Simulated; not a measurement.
# C₄H₁₄OSi₂: a spread of methods and bases

How do the results and run time of C₄H₁₄OSi₂ respond when the settings are drawn wide?

The runs use an electronic-structure code, Gaussian basis; the settings change from run to run.

## Step 1: The relaxed structure

An earlier PBE0-D4 in a triple-zeta def2 set relaxation fixed the geometry.

SMILES `C[SiH](C)O[SiH](C)C`, 21 atoms, charge 0, spin multiplicity 1.

Atoms are counted from 1 here; the program's logs count them from 0.

Bond lengths: C1–Si2 1.864 Å, C1–H8 1.094 Å, C1–H9 1.093 Å, C1–H10 1.093 Å, Si2–C3 1.860 Å, Si2–O4 1.640 Å, Si2–H11 1.495 Å, C3–H12 1.093 Å, C3–H13 1.092 Å, C3–H14 1.093 Å, O4–Si5 1.640 Å, Si5–C6 1.866 Å, Si5–C7 1.863 Å, Si5–H15 1.489 Å, C6–H16 1.093 Å, C6–H17 1.094 Å, C6–H18 1.094 Å, C7–H19 1.094 Å and more. Angles: Si2–C1–H8 110.8°, Si2–C1–H9 111.1°, Si2–C1–H10 110.8°, H8–C1–H9 107.9°, H8–C1–H10 108.0°, H9–C1–H10 108.0°, C1–Si2–C3 111.5°, C1–Si2–O4 109.9°, C1–Si2–H11 108.8°, C3–Si2–O4 108.3°, C3–Si2–H11 109.5°, O4–Si2–H11 108.7°, Si2–C3–H12 110.7°, Si2–C3–H13 110.9°, Si2–C3–H14 110.9°, H12–C3–H13 108.0°, H12–C3–H14 108.1°, H13–C3–H14 108.1° and more.

Coordinates:

```mol
C4H14OSi2
  3D, bonds by distance, orders not assigned

 21 20  0  0  0  0  0  0  0  0999 V2000
    0.4091    0.9445    2.3003 C   0  0
    0.6669   -0.5024    1.1538 Si  0  0
    0.6388   -2.1176    2.0758 C   0  0
   -0.5179   -0.5352    0.0209 O   0  0
   -1.0119    0.1113   -1.4033 Si  0  0
   -0.9038    1.9730   -1.3405 C   0  0
    0.0193   -0.5665   -2.7996 C   0  0
    1.1933    0.9816    3.0616 H   0  0
    0.4291    1.8896    1.7522 H   0  0
   -0.5548    0.8693    2.8108 H   0  0
    1.9848   -0.3431    0.4661 H   0  0
   -0.3216   -2.2594    2.5784 H   0  0
    0.7912   -2.9575    1.3941 H   0  0
    1.4268   -2.1483    2.8332 H   0  0
   -2.4324   -0.2963   -1.5872 H   0  0
   -1.4932    2.3735   -0.5120 H   0  0
    0.1311    2.3038   -1.2137 H   0  0
   -1.2836    2.4141   -2.2663 H   0  0
    1.0701   -0.2879   -2.6809 H   0  0
   -0.0398   -1.6570   -2.8347 H   0  0
   -0.3261   -0.1790   -3.7621 H   0  0
  1  2  8  0
  2  3  8  0
  2  4  8  0
  4  5  8  0
  5  6  8  0
  5  7  8  0
  1  8  8  0
  1  9  8  0
  1 10  8  0
  2 11  8  0
  3 12  8  0
  3 13  8  0
  3 14  8  0
  5 15  8  0
  6 16  8  0
  6 17  8  0
  6 18  8  0
  7 19  8  0
  7 20  8  0
  7 21  8  0
M  END
```

## Step 2: r2SCAN/pcseg-2

This run has finite nuclei, D3(BJ) dispersion, high accuracy.

Contents of in.yaml:

```yaml
crystal:
  periodic: [false, false, false]
  atoms:
    - {symbol: C, position_ang: [0.409069, 0.944477, 2.300333]}
    - {symbol: Si, position_ang: [0.666879, -0.502351, 1.153759]}
    - {symbol: C, position_ang: [0.638836, -2.117577, 2.075824]}
    - {symbol: O, position_ang: [-0.517880, -0.535177, 0.020900]}
    - {symbol: Si, position_ang: [-1.011867, 0.111312, -1.403325]}
    - {symbol: C, position_ang: [-0.903820, 1.973005, -1.340517]}
    - {symbol: C, position_ang: [0.019342, -0.566500, -2.799617]}
    - {symbol: H, position_ang: [1.193265, 0.981628, 3.061630]}
    - {symbol: H, position_ang: [0.429053, 1.889642, 1.752230]}
    - {symbol: H, position_ang: [-0.554839, 0.869349, 2.810794]}
    - {symbol: H, position_ang: [1.984780, -0.343083, 0.466088]}
    - {symbol: H, position_ang: [-0.321564, -2.259389, 2.578424]}
    - {symbol: H, position_ang: [0.791192, -2.957503, 1.394118]}
    - {symbol: H, position_ang: [1.426822, -2.148341, 2.833162]}
    - {symbol: H, position_ang: [-2.432417, -0.296328, -1.587213]}
    - {symbol: H, position_ang: [-1.493228, 2.373461, -0.512032]}
    - {symbol: H, position_ang: [0.131116, 2.303761, -1.213743]}
    - {symbol: H, position_ang: [-1.283624, 2.414079, -2.266346]}
    - {symbol: H, position_ang: [1.070140, -0.287884, -2.680926]}
    - {symbol: H, position_ang: [-0.039781, -1.657001, -2.834727]}
    - {symbol: H, position_ang: [-0.326071, -0.178976, -3.762115]}
basis:
  gaussian: {orbitals: pcseg-2, nuclear_model: gaussian}
hamiltonian: {xc: {name: r2SCAN}, dispersion: d3bj}
accuracy: high
```

On the command line:

```bash
$ dft run in.yaml --threads 2 --pin off --events-out ev --progress --plain --max-ram 32768MiB --backend cuda --devices 0, --max-vram 18GiB
```

Output:

```text
Warning: the engine holds no damping parameters fitted to this dispersion correction and functional, so the run takes those fitted to r2scan beside the three-body term, which d3bj leaves out (hamiltonian.dispersion, under Limitations)
Functional definition: r2SCAN
  name "r2SCAN"
  cite "Furness, Kaplan, Ning, Perdew & Sun, J. Phys. Chem. Lett. 11, 8208 (2020) doi:10.1021/acs.jpclett.0c02405"
  cite "Furness, Kaplan, Ning, Perdew & Sun, J. Phys. Chem. Lett. 11, 9248 (2020) doi:10.1021/acs.jpclett.0c03077"
  parent r2scan
  parameter k0 = 0.174
  parameter k1 = 0.065
  parameter a1 = 4.9479
  exchange = r2scan_x(k0 = k0, k1 = k1, a1 = a1)
  correlation = r2scan_c
7846 factors; integrals over basis functions are off by at most 1.1e-7 eV
mean field evaluation 1: about -22151.4123 eV, gradient 1.2e2 eV
mean field evaluation 2: about -22124.6726 eV, gradient 1.5e2 eV
mean field evaluation 4: about -22180.8366 eV, gradient 1.2e1 eV
mean field evaluation 8: about -22181.1162 eV, gradient 6.0e-1 eV
mean field evaluation 16: about -22181.1171 eV, gradient 5.8e-5 eV
mean field -22181.11709192 eV, -815.1410182269 hartree, gradient 4.7e-8 eV, S^2 0.000000; 0 other end points of the search recorded, 0 dependent functions left out
reference -22181.11709360 eV, -815.1410182885 hartree; 37, 37 occupied and 377, 377 virtual orbitals, 7846 factors
Total energy: -22181.27797184 eV, -815.1469304547 hartree
```

Wall time 16 s (1 × H100 (card shared with other runs) with 2 threads of AMD EPYC 7R13, shared host); peak host memory 1.9 GiB.

## Step 3: B2GP-PLYP/cc-pVTZ

Set apart from the defaults: multiplicity 3.

in.yaml: that of step 2 with these lines changed.

```diff
@@ -25,4 +25,5 @@
 basis:
-  gaussian: {orbitals: pcseg-2, nuclear_model: gaussian}
-hamiltonian: {xc: {name: r2SCAN}, dispersion: d3bj}
-accuracy: high
+  gaussian: {orbitals: cc-pVTZ}
+magnetization: {spin_polarized: true, initial_magnetization: 2}
+hamiltonian: {xc: {name: B2GP-PLYP}}
+output: {forces: true}
```

The command is unchanged.

Output, shortened:

```text
Functional definition: B2GP-PLYP
  name "B2GP-PLYP"
  cite "Karton, Tarnopolsky, Lamère, Schatz & Martin, J. Phys. Chem. A 112, 12868 (2008) doi:10.1021/jp801805p"
  cite "Becke, Phys. Rev. A 38, 3098 (1988) doi:10.1103/PhysRevA.38.3098"
  cite "Lee, Yang & Parr, Phys. Rev. B 37, 785 (1988) doi:10.1103/PhysRevB.37.785"
[...]
2303 factors; integrals over basis functions are off by at most 1.3e-3 eV
[...]
mean field -22148.47693054 eV, -813.9415144206 hartree, gradient 3.1e-6 eV, S^2 2.014841; 7 other end points of the search recorded, 0 dependent functions left out
15 core orbitals not correlated: weight in the atoms' cores, before any rotation towards them, 1.000 or more for the frozen orbitals, at most 0.000 for the correlated occupied ones
reference -22148.47711746 eV, -813.9415212898 hartree; 23, 21 occupied and 376, 378 virtual orbitals, 2303 factors
[...]
Atom 11 at    -0.321564    -2.259389     2.578424 Å, force     0.214890    -0.118823    -0.101466 eV/Å
Atom 12 at     0.791192    -2.957503     1.394118 Å, force    -0.057718     0.170741     0.047455 eV/Å
Atom 13 at     1.426822    -2.148341     2.833162 Å, force    -0.038171     0.014908     0.014773 eV/Å
Atom 14 at    -2.432417    -0.296328    -1.587213 Å, force     0.242891    -0.027537    -0.069886 eV/Å
Atom 15 at    -1.493228     2.373461    -0.512032 Å, force     0.085897    -0.238287    -0.081154 eV/Å
Atom 16 at     0.131116     2.303761    -1.213743 Å, force    -0.360718    -0.179113    -0.003151 eV/Å
Atom 17 at    -1.283624     2.414079    -2.266346 Å, force    -0.141226    -0.021908    -0.295558 eV/Å
Atom 18 at     1.070140    -0.287884    -2.680926 Å, force    -0.410412    -0.051447     0.193332 eV/Å
Atom 19 at    -0.039781    -1.657001    -2.834727 Å, force    -0.072027     0.193069     0.224850 eV/Å
Atom 20 at    -0.326071    -0.178976    -3.762115 Å, force    -0.348806     0.269603    -0.113171 eV/Å
Dipole moment:     0.042425     0.130298     0.074423 e Å
```

Wall time 37 s (1 × H100 (card shared with other runs) with 2 threads of AMD EPYC 7R13, shared host); peak host memory 2.7 GiB.

Largest force 1.997 eV/Å, dipole 0.75 D, ⟨S²⟩ 2.015.

## Step 4: wPBEh/STO-3G

Set apart from the defaults: high accuracy, the search for lower states set to off.

in.yaml: that of step 3 with these lines changed.

```diff
@@ -25,5 +25,5 @@
 basis:
-  gaussian: {orbitals: cc-pVTZ}
-magnetization: {spin_polarized: true, initial_magnetization: 2}
-hamiltonian: {xc: {name: B2GP-PLYP}}
-output: {forces: true}
+  gaussian: {orbitals: STO-3G}
+hamiltonian: {xc: {name: wPBEh}}
+accuracy: high
+scf: {lower_state_search: off}
```

On the command line:

```bash
$ dft run in.yaml --threads 2 --pin off --events-out ev --progress --plain --max-ram 32768MiB --backend cpu
```

Output, shortened:

```text
Functional definition: wPBEh
  name "wPBEh"
  cite "Heyd, Scuseria & Ernzerhof, J. Chem. Phys. 118, 8207 (2003) doi:10.1063/1.1564060"
  cite "Krukau, Vydrov, Izmaylov & Scuseria, J. Chem. Phys. 125, 224106 (2006) doi:10.1063/1.2404663"
  cite "Heyd & Scuseria, J. Chem. Phys. 120, 7274 (2004) doi:10.1063/1.1668634"
  cite "Ernzerhof & Perdew, J. Chem. Phys. 109, 3313 (1998) doi:10.1063/1.476928"
  cite "Perdew, Burke & Ernzerhof, Phys. Rev. Lett. 77, 3865 (1996) doi:10.1103/PhysRevLett.77.3865"
  parent pbe
[...]
1322 factors; integrals over basis functions are off by at most 2.3e-8 eV
128 factors; integrals over basis functions are off by at most 4.7e-10 eV
[...]
mean field -21907.68326043 eV, -805.0925102597 hartree, gradient 3.5e-8 eV, S^2 0.000000; 0 other end points of the search recorded, 0 dependent functions left out
reference -21907.68326418 eV, -805.0925103976 hartree; 37, 37 occupied and 20, 20 virtual orbitals, 1322 factors
Total energy: -21907.68326418 eV, -805.0925103976 hartree
Checks for a lower state left out: stability, starts, cluster_reference, orbital_swaps, neighbouring_geometries, increment
```

It took 2.7 s on 2 threads of AMD EPYC 7R13, shared host.

## Step 5: PBEsol/aug-cc-pVDZ

Set apart from the defaults: multiplicity 3, coordinates scaled by 0.96, D3(BJ) with three-body dispersion.

Contents of in.yaml:

```yaml
crystal:
  periodic: [false, false, false]
  atoms:
    - {symbol: C, position_ang: [0.392706, 0.906698, 2.208319]}
    - {symbol: Si, position_ang: [0.640204, -0.482257, 1.107609]}
    - {symbol: C, position_ang: [0.613283, -2.032874, 1.992791]}
    - {symbol: O, position_ang: [-0.497165, -0.513770, 0.020064]}
    - {symbol: Si, position_ang: [-0.971392, 0.106859, -1.347192]}
    - {symbol: C, position_ang: [-0.867667, 1.894085, -1.286896]}
    - {symbol: C, position_ang: [0.018568, -0.543840, -2.687632]}
    - {symbol: H, position_ang: [1.145535, 0.942363, 2.939165]}
    - {symbol: H, position_ang: [0.411891, 1.814057, 1.682141]}
    - {symbol: H, position_ang: [-0.532646, 0.834575, 2.698363]}
    - {symbol: H, position_ang: [1.905389, -0.329359, 0.447445]}
    - {symbol: H, position_ang: [-0.308702, -2.169014, 2.475287]}
    - {symbol: H, position_ang: [0.759545, -2.839203, 1.338353]}
    - {symbol: H, position_ang: [1.369749, -2.062407, 2.719836]}
    - {symbol: H, position_ang: [-2.335121, -0.284475, -1.523724]}
    - {symbol: H, position_ang: [-1.433499, 2.278522, -0.491551]}
    - {symbol: H, position_ang: [0.125871, 2.211611, -1.165194]}
    - {symbol: H, position_ang: [-1.232279, 2.317516, -2.175692]}
    - {symbol: H, position_ang: [1.027334, -0.276369, -2.573689]}
    - {symbol: H, position_ang: [-0.038190, -1.590721, -2.721338]}
    - {symbol: H, position_ang: [-0.313029, -0.171817, -3.611630]}
basis:
  gaussian: {orbitals: aug-cc-pVDZ}
magnetization: {spin_polarized: true, initial_magnetization: 2}
hamiltonian: {xc: {name: PBEsol}, dispersion: d3bjatm}
```

On the command line:

```bash
$ dft run in.yaml --threads 2 --pin off --events-out ev --progress --plain --max-ram 32768MiB --backend cuda --devices 0, --max-vram 18GiB
```

Output, shortened:

```text
Functional definition: PBEsol
  name "PBEsol"
  cite "Perdew et al., Phys. Rev. Lett. 100, 136406 (2008) doi:10.1103/PhysRevLett.100.136406"
  cite "Perdew, Burke & Ernzerhof, Phys. Rev. Lett. 77, 3865 (1996) doi:10.1103/PhysRevLett.77.3865"
  parent pbesol
[...]
2673 factors; their error is unknown
[...]
mean field -22101.89286322 eV, -812.2295815222 hartree, gradient 2.9e-6 eV, S^2 2.001302; 10 other end points of the search recorded, 0 dependent functions left out
reference -22101.89292620 eV, -812.2295838368 hartree; 38, 36 occupied and 257, 259 virtual orbitals, 2673 factors
Total energy: -22102.13054868 eV, -812.2383163017 hartree
```

It took 28 s on 1 × H100 (card shared with other runs) with 2 threads of AMD EPYC 7R13, shared host; peak host memory 1.1 GiB.

⟨S²⟩ 2.001.

## Step 6: r2SCAN50/6-31++G**

Set apart from the defaults: charge +1, multiplicity 2, atoms shaken by 0.08 Å, density fitting with cc-pVTZ-jkfit, D3(BJ) dispersion, high accuracy.

Contents of in.yaml:

```yaml
crystal:
  periodic: [false, false, false]
  atoms:
    - {symbol: C, position_ang: [0.530558, 1.082877, 2.261515]}
    - {symbol: Si, position_ang: [0.705515, -0.454904, 1.108796]}
    - {symbol: C, position_ang: [0.695503, -2.147202, 2.255648]}
    - {symbol: O, position_ang: [-0.429916, -0.617970, 0.057298]}
    - {symbol: Si, position_ang: [-0.933015, -0.086743, -1.439281]}
    - {symbol: C, position_ang: [-0.832054, 2.023230, -1.341570]}
    - {symbol: C, position_ang: [-0.004012, -0.458810, -2.844369]}
    - {symbol: H, position_ang: [1.114141, 1.053732, 3.158707]}
    - {symbol: H, position_ang: [0.350107, 1.905638, 1.646873]}
    - {symbol: H, position_ang: [-0.535342, 0.903071, 2.714808]}
    - {symbol: H, position_ang: [1.798239, -0.468398, 0.351106]}
    - {symbol: H, position_ang: [-0.371473, -2.204089, 2.424411]}
    - {symbol: H, position_ang: [0.752790, -2.892736, 1.367340]}
    - {symbol: H, position_ang: [1.395271, -2.128140, 2.823881]}
    - {symbol: H, position_ang: [-2.344084, -0.289362, -1.578645]}
    - {symbol: H, position_ang: [-1.396506, 2.477987, -0.572670]}
    - {symbol: H, position_ang: [0.078610, 2.294675, -1.360237]}
    - {symbol: H, position_ang: [-1.189798, 2.378058, -2.164298]}
    - {symbol: H, position_ang: [0.992685, -0.345038, -2.623234]}
    - {symbol: H, position_ang: [-0.118626, -1.639909, -2.913055]}
    - {symbol: H, position_ang: [-0.359119, -0.026336, -3.687988]}
basis:
  gaussian: {orbitals: "6-31++G**", fitting: {mean_field: cc-pVTZ-jkfit}}
total_charge: 1
magnetization: {spin_polarized: true, initial_magnetization: 1}
hamiltonian: {xc: {name: r2SCAN50}, dispersion: d3bj}
accuracy: high
output: {forces: true}
```

On the command line:

```bash
$ dft run in.yaml --threads 2 --pin off --events-out ev --progress --plain --max-ram 32768MiB --backend cpu
```

Output, shortened:

```text
Warning: the engine holds no damping parameters fitted to this dispersion correction and functional, so the run takes those fitted to r2scan50 beside the three-body term, which d3bj leaves out (hamiltonian.dispersion, under Limitations)
Functional definition: r2SCAN50
  name "r2SCAN50"
  cite "Bursch, Neugebauer, Ehlert & Grimme, J. Chem. Phys. 156, 134105 (2022) doi:10.1063/5.0086040"
  cite "Furness, Kaplan, Ning, Perdew & Sun, J. Phys. Chem. Lett. 11, 8208 (2020) doi:10.1021/acs.jpclett.0c02405"
  cite "Furness, Kaplan, Ning, Perdew & Sun, J. Phys. Chem. Lett. 11, 9248 (2020) doi:10.1021/acs.jpclett.0c03077"
  parent r2scan
[...]
1057 factors; integrals over basis functions are off by at most 1.3e-1 eV
[...]
mean field -22161.85117739 eV, -814.4330089269 hartree, gradient 2.7e-8 eV, S^2 0.769646; 4 other end points of the search recorded, 0 dependent functions left out
[...]
reference -22161.85118603 eV, -814.4330092445 hartree; 37, 36 occupied and 188, 189 virtual orbitals, 1057 factors
[...]
Atom 10 at     1.798239    -0.468398     0.351106 Å, force     3.541930    -0.134295    -1.751916 eV/Å
Atom 11 at    -0.371473    -2.204089     2.424411 Å, force     0.184228     0.310022     1.439973 eV/Å
Atom 12 at     0.752790    -2.892736     1.367340 Å, force     0.744880     1.304338     1.648401 eV/Å
Atom 13 at     1.395271    -2.128140     2.823881 Å, force     8.342289     0.212748     7.668672 eV/Å
Atom 14 at    -2.344084    -0.289362    -1.578645 Å, force    -0.692827    -0.443664     0.152178 eV/Å
Atom 15 at    -1.396506     2.477987    -0.572670 Å, force    -0.385563    -0.052542     1.139090 eV/Å
Atom 16 at     0.078610     2.294675    -1.360237 Å, force     7.120470     1.644041     0.538462 eV/Å
Atom 17 at    -1.189798     2.378058    -2.164298 Å, force    -2.759765     1.472775    -5.564808 eV/Å
Atom 18 at     0.992685    -0.345038    -2.623234 Å, force     2.500932     0.656206    -0.179975 eV/Å
Atom 19 at    -0.118626    -1.639909    -2.913055 Å, force     0.185690     2.411030    -0.336427 eV/Å
Atom 20 at    -0.359119    -0.026336    -3.687988 Å, force    -0.785965     1.329005    -2.640484 eV/Å
Dipole moment:     0.191917    -0.216482     0.294158 e Å
```

Run time: 93 s. Hardware: 2 threads of AMD EPYC 7R13, shared host; peak memory 1.3 GiB.

Largest force 14.719 eV/Å, ⟨S²⟩ 0.770.

## Step 7: rPW86-PBE/def2-mTZVPP

This run has unrestricted orbitals, atoms shaken by 0.03 Å, D3(BJ) with three-body dispersion.

Contents of in.yaml:

```yaml
crystal:
  periodic: [false, false, false]
  atoms:
    - {symbol: C, position_ang: [0.404269, 0.960783, 2.299699]}
    - {symbol: Si, position_ang: [0.653841, -0.559941, 1.171618]}
    - {symbol: C, position_ang: [0.606944, -2.089575, 2.154402]}
    - {symbol: O, position_ang: [-0.580665, -0.516672, 0.080406]}
    - {symbol: Si, position_ang: [-0.971693, 0.225251, -1.371901]}
    - {symbol: C, position_ang: [-0.915876, 1.926418, -1.361427]}
    - {symbol: C, position_ang: [-0.027637, -0.577898, -2.806691]}
    - {symbol: H, position_ang: [1.202349, 1.015467, 3.062927]}
    - {symbol: H, position_ang: [0.372066, 1.869587, 1.785928]}
    - {symbol: H, position_ang: [-0.564076, 0.871371, 2.797840]}
    - {symbol: H, position_ang: [1.976166, -0.378000, 0.457520]}
    - {symbol: H, position_ang: [-0.396474, -2.242172, 2.620845]}
    - {symbol: H, position_ang: [0.824891, -2.975952, 1.435501]}
    - {symbol: H, position_ang: [1.430022, -2.209795, 2.817060]}
    - {symbol: H, position_ang: [-2.392670, -0.281643, -1.529206]}
    - {symbol: H, position_ang: [-1.521939, 2.370970, -0.512488]}
    - {symbol: H, position_ang: [0.136648, 2.299800, -1.195507]}
    - {symbol: H, position_ang: [-1.283791, 2.384877, -2.273239]}
    - {symbol: H, position_ang: [1.035505, -0.256953, -2.691209]}
    - {symbol: H, position_ang: [-0.067542, -1.654444, -2.822734]}
    - {symbol: H, position_ang: [-0.299811, -0.157330, -3.749822]}
basis:
  gaussian: {orbitals: def2-mTZVPP}
magnetization: {spin_polarized: true, initial_magnetization: 0}
hamiltonian: {xc: {name: rPW86-PBE}, dispersion: d3bjatm}
```

Same command.

Output:

```text
Functional definition: rPW86-PBE
  name "rPW86-PBE"
  cite "Murray, Lee & Langreth, J. Chem. Theory Comput. 5, 2754 (2009) doi:10.1021/ct900365q"
  cite "Perdew, Burke & Ernzerhof, Phys. Rev. Lett. 77, 3865 (1996) doi:10.1103/PhysRevLett.77.3865"
  parent pbe
  exchange = rpw86_x
  correlation = pbe_c
2187 factors; their error is unknown
mean field evaluation 1: about -22180.7117 eV, gradient 9.1e1 eV
mean field evaluation 2: about -22116.9516 eV, gradient 1.4e2 eV
mean field evaluation 4: about -22214.1789 eV, gradient 1.1e1 eV
mean field evaluation 8: about -22214.7159 eV, gradient 2.0e-1 eV
mean field evaluation 16: about -22214.6708 eV, gradient 5.1e-4 eV
mean field -22214.67077460 eV, -816.3740933220 hartree, gradient 1.2e-5 eV, S^2 0.000000; 0 other end points of the search recorded, 0 dependent functions left out
reference -22214.67092113 eV, -816.3740987066 hartree; 37, 37 occupied and 187, 187 virtual orbitals, 2187 factors
Total energy: -22215.19269166 eV, -816.3932734199 hartree
```

Wall time 17 s (2 threads of AMD EPYC 7R13, shared host).

⟨S²⟩ 0.000.

(Part 1 of 2 ends here.)
